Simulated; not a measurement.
# B (R-3m): relaxation of cell and ions, by script

Wanted for B (R-3m): a relaxation of cell and ions.

Program: an electronic-structure code, driven from Python. Level of theory: DFT PBEsol+D3(BJ) with three-body term, plane waves, PAW. These are calculated values, not measurements.

## 1. Starting point

It takes space group R-3m (No. 166, trigonal). The conventional cell has a = 4.918 Å, b = 4.918 Å, c = 12.581 Å, α = 90.00°, β = 90.00°, γ = 120.00°. B (site symmetry m) is surrounded by 6 B at 1.67 to 1.81 Å. B (site symmetry m) is surrounded by 7 B at 1.79 to 2.01 Å.

No structure file is read: the coordinates are typed or built in the script.

## 2. The code

Contents of vcrelax_b.py:

```python
'''Cell relaxation of B.'''

import dft as az
from ase import Atoms
from ase.data import atomic_numbers
from ase.neighborlist import neighbor_list
import matplotlib.pyplot as plt
import numpy as np
import spglib

def edges_and_angles(cell):
    cell = np.asarray(cell)
    a, b, c = np.linalg.norm(cell, axis=1)
    cosines = cell[1] @ cell[2] / (b * c), cell[0] @ cell[2] / (a * c), cell[0] @ cell[1] / (a * b)
    return (a, b, c, *np.degrees(np.arccos(cosines)))


def main() -> None:
    atoms = Atoms(
        ['B', 'B', 'B', 'B', 'B', 'B', 'B', 'B', 'B', 'B', 'B', 'B'],
        scaled_positions=[
            [0.01019, 0.65361, 0.01019],
            [0.01019, 0.01019, 0.65361],
            [0.65361, 0.01019, 0.01019],
            [0.98981, 0.34639, 0.98981],
            [0.34639, 0.98981, 0.98981],
            [0.98981, 0.98981, 0.34639],
            [0.22118, 0.6306, 0.22118],
            [0.22118, 0.22118, 0.6306],
            [0.6306, 0.22118, 0.22118],
            [0.77882, 0.3694, 0.77882],
            [0.3694, 0.77882, 0.77882],
            [0.77882, 0.77882, 0.3694],
        ],
        cell=[
            [2.45895, 1.419675, 4.1935],
            [-2.45895, 1.419675, 4.1935],
            [0.0, -2.839351, 4.1935],
        ],
        pbc=True,
    )
    structure = az.Crystal.from_ase(atoms)

    # only the volume may change
    base = structure.calculation()
    base = base.occupations('Marzari-Vanderbilt')
    base = base.kpoints(6, center='gamma').functional('pbesol', dispersion='d3bjatm')
    base = base.relax(force_tolerance=0.005, fix_cell=['shape'])
    steps = []


    def collect(event):
        if event['event'] == 'relax_step':
            steps.append(event['data'])


    outcome = base.session().plan().execute(on_event=collect)
    summary = outcome.report
    print('step   energy (eV)     max comp. (eV/A)   P (GPa)  SCF')
    for s in steps:
        print(f'{s["step"]:4d} {s["lagrangian_ev"]:15.5f} {s["allowed_force_max_ev_ang"]:12.4f} {s["pressure_gpa"]:10.3f} {s["n_scf"]:5d}')

    first, last = steps[0], steps[-1]
    symbols = [site.symbol for site in outcome.lattice.sites]
    print(f'energy gained {first["lagrangian_ev"] - last["lagrangian_ev"]:.4f} eV in {len(steps) - 1} steps')
    for label, vectors in (('before', first['cell_ang']), ('after', outcome.lattice.cell_ang)):
        print(label, 'a b c (A) {:.4f} {:.4f} {:.4f}  angles {:.2f} {:.2f} {:.2f}'.format(*edges_and_angles(vectors)), f' V = {abs(np.linalg.det(vectors)):.3f} A^3')
    print('final stress xx yy zz (GPa, compression positive):', np.round(np.diag(summary['stress_gpa']), 3) + 0.0)

    fractions = [site.position_frac for site in outcome.lattice.sites]
    numbers = [atomic_numbers[s] for s in symbols]
    for tolerance in (1e-3, 1e-2, 1e-1):
        print(f'space group at {tolerance} A:', spglib.get_spacegroup((outcome.lattice.cell_ang, fractions, numbers), symprec=tolerance))

    fig, (top, bottom) = plt.subplots(2, 1, sharex=True, figsize=(4.5, 4))
    top.plot([s['lagrangian_ev'] - last['lagrangian_ev'] for s in steps], 'o-')
    top.set_ylabel('E - E(final) (eV)')
    bottom.semilogy([max(s['allowed_force_max_ev_ang'], 1e-6) for s in steps], 's-')
    bottom.set(xlabel='step', ylabel='largest force (eV/A)')
    fig.tight_layout()
    fig.savefig('relax.png', dpi=100)

    final = Atoms(symbols, positions=last['positions_ang'], cell=outcome.lattice.cell_ang, pbc=True)
    i, j, d = neighbor_list('ijd', final, 4.5)
    print('neighbours within 1.2 times the shortest distance of each atom (A)')
    for atom in range(len(final)):
        near = [m for m in np.argsort(d) if i[m] == atom]
        shell = [m for m in near if d[m] < 1.2 * d[near[0]]]
        print(f'{symbols[atom]}{atom} ({len(shell)}):', ', '.join(f'{symbols[j[m]]} {d[m]:.3f}' for m in shell))

    print(f'free energy      {summary["free_energy_ev"]:.5f} eV')
    print(f'per atom         {summary["free_energy_ev"] / len(outcome.lattice.sites):.5f} eV')
    print(f'SCF iterations   {summary["n_iterations"]}  (converged: {summary["converged"]})')

    used = summary['setup']
    print('cutoffs (eV):', used['ecut_ev'], used['ecutrho_ev'], ' FFT grid:', used['fft_dense'])
    print('cell volume {:.3f} A^3, {} symmetry operations'.format(used['cell_volume_ang3'], used['n_sym_ops']))


if __name__ == '__main__':
    main()
```

## 3. What the engine is handed

The package turns the script's settings into the engine's input:

```yaml
crystal:
  lattice:
    - [2.45895, 1.419675, 4.1935]
    - [-2.45895, 1.419675, 4.1935]
    - [0.0, -2.839351, 4.1935]
  atoms:
    - { symbol: B, position: [0.010190000000000027, 0.65361, 0.01019000000000001] }
    - { symbol: B, position: [0.010190000000000017, 0.010190000000000017, 0.65361] }
    - { symbol: B, position: [0.65361, 0.010190000000000027, 0.01019000000000001] }
    - { symbol: B, position: [0.98981, 0.3463899999999999, 0.98981] }
    - { symbol: B, position: [0.3463899999999999, 0.98981, 0.98981] }
    - { symbol: B, position: [0.98981, 0.98981, 0.3463899999999999] }
    - { symbol: B, position: [0.22118, 0.6306, 0.22118] }
    - { symbol: B, position: [0.22117999999999996, 0.22118, 0.6306] }
    - { symbol: B, position: [0.6306, 0.22118, 0.22118] }
    - { symbol: B, position: [0.77882, 0.3694, 0.77882] }
    - { symbol: B, position: [0.3694, 0.77882, 0.77882] }
    - { symbol: B, position: [0.77882, 0.77882, 0.3694] }
kpoints:
  mp_grid:
    grid: [6, 6, 6]
    shift: [0.0, 0.0, 0.0]
hamiltonian:
  xc: pbesol
  dispersion: d3bjatm
scf:
  occupations:
    method: cold
relax:
  f_tol: 0.005
  cell:
    fix: [shape]
```

## 4. Launch

Run with:

```bash
$ python vcrelax_b.py
```

The program printed:

```text
DeckWarning: basis.ecutwfc = 420 eV, auto-derived from the records' recommended cutoffs: set by B (normal level)
step   energy (eV)     max comp. (eV/A)   P (GPa)  SCF
   1     -1833.63180       0.1764     -8.029     7
   2     -1833.69883       0.1424     -3.823     5
   3     -1833.71947       0.0146      0.125     5
   4     -1833.71941       0.0018     -0.001     4
   5     -1833.71347       0.0016     -0.085     5
   6     -1833.71356       0.0009      0.002     4
   7     -1833.71343       0.0009      0.002     4
energy gained 0.0816 eV in 6 steps
before a b c (A) 5.0643 5.0643 5.0643  angles 58.10 58.10 58.10  V = 87.835 A^3
after a b c (A) 5.0027 5.0027 5.0027  angles 58.10 58.10 58.10  V = 84.667 A^3
final stress xx yy zz (GPa, compression positive): [-0.478 -0.478  0.962]
space group at 0.001 A: R-3m (166)
space group at 0.01 A: R-3m (166)
space group at 0.1 A: R-3m (166)
neighbours within 1.2 times the shortest distance of each atom (A)
B0 (6): B 1.658, B 1.734, B 1.734, B 1.778, B 1.785, B 1.785
B1 (6): B 1.658, B 1.734, B 1.734, B 1.778, B 1.785, B 1.785
B2 (6): B 1.658, B 1.734, B 1.734, B 1.778, B 1.785, B 1.785
B3 (6): B 1.658, B 1.734, B 1.734, B 1.778, B 1.785, B 1.785
B4 (6): B 1.658, B 1.734, B 1.734, B 1.778, B 1.785, B 1.785
B5 (6): B 1.658, B 1.734, B 1.734, B 1.778, B 1.785, B 1.785
B6 (7): B 1.770, B 1.770, B 1.778, B 1.785, B 1.785, B 1.978, B 1.978
B7 (7): B 1.770, B 1.770, B 1.778, B 1.785, B 1.785, B 1.978, B 1.978
B8 (7): B 1.770, B 1.770, B 1.778, B 1.785, B 1.785, B 1.978, B 1.978
B9 (7): B 1.770, B 1.770, B 1.778, B 1.785, B 1.785, B 1.978, B 1.978
B10 (7): B 1.770, B 1.770, B 1.778, B 1.785, B 1.785, B 1.978, B 1.978
B11 (7): B 1.770, B 1.770, B 1.778, B 1.785, B 1.785, B 1.978, B 1.978
free energy      -1833.71343 eV
per atom         -152.80945 eV
SCF iterations   4  (converged: True)
cutoffs (eV): 420.0 1680.0  FFT grid: [36, 36, 36]
cell volume 84.667 A^3, 12 symmetry operations
```

(Warnings from the package without file and line.)

Wall time 48 s (1 thread of Arm Neoverse V1, shared host); peak memory 0.51 GiB.

## 5. Size and end state of the run

The report of the run holds:

| item | value |
| --- | --- |
| SCF cycles in all | 34 |
| k-points solved | 32 |
| plane waves | 1669 |
| bands | 30 |
| valence electrons | 36 |
| free energy (eV) | -1833.71343 |
| Fermi level (eV) | 10.157 |
| lowest empty less highest filled level on the mesh, by band count (eV) | 1.289 |
| pressure (GPa; positive when compressed) | 0.00 |

## 6. Path of the relaxation

The steps of the relaxation:

```csv
step,E - E(step 1) (eV/cell),largest force component (eV/Å),pressure (GPa),volume (Å³)
1,0.0000,0.1764,-8.03,87.83
2,-0.0670,0.1424,-3.82,86.06
3,-0.0877,0.0146,0.13,84.64
4,-0.0876,0.0018,0.00,84.70
5,-0.0817,0.0016,-0.09,84.70
6,-0.0818,0.0009,0.00,84.67
7,-0.0816,0.0009,0.00,84.67
```

Step 1 is the start. Steps 5, 7 each repeat the geometry before them on a plane-wave basis chosen anew, so the energy can jump there without any move.

Lengths and angles in the start's conventional setting:

|  | before | after | change |
| --- | --- | --- | --- |
| a (Å) | 4.918 | 4.858 | -1.2 % |
| b (Å) | 4.918 | 4.858 | -1.2 % |
| c (Å) | 12.581 | 12.427 | -1.2 % |
| volume (Å³/atom) | 7.32 | 7.06 | -3.6 % |
| shortest distance (Å) | 1.671 | 1.658 | -0.8 % |
| space group (0.01 Å) | R-3m | R-3m | same |

The run keeps the 12 symmetry operations of the start, so it could not have lowered the symmetry.

## 7. Results

| quantity | value |
| --- | --- |
| free energy | -1833.7134 eV (-152.8095 eV/atom) |
| moves of the relaxation | 4 |
| energy gained (ahead of the last change of basis) | 6.8 meV/atom |
| last largest force component | 0.0009 eV/Å |
| relaxed conventional cell | a = 4.858 Å, b = 4.858 Å, c = 12.427 Å, α = 90.00°, β = 90.00°, γ = 120.00° |
| space group at the end | R-3m |

Over 4 moves the cell shrank by 3.6 % in volume (some cell parameters were held, so the cell is relaxed in part), and the space group stayed R-3m. Reading the output:
- Energies along a relaxation are free energies. Rows at an unchanged volume are solved on a plane-wave basis chosen afresh for that cell, so the energy jumps there and such rows are no steps of the walk.
- Edges and angles that the script prints are those of the cell as typed, here a primitive one.
- An opening on this mesh may only mean that it misses a point where bands touch.
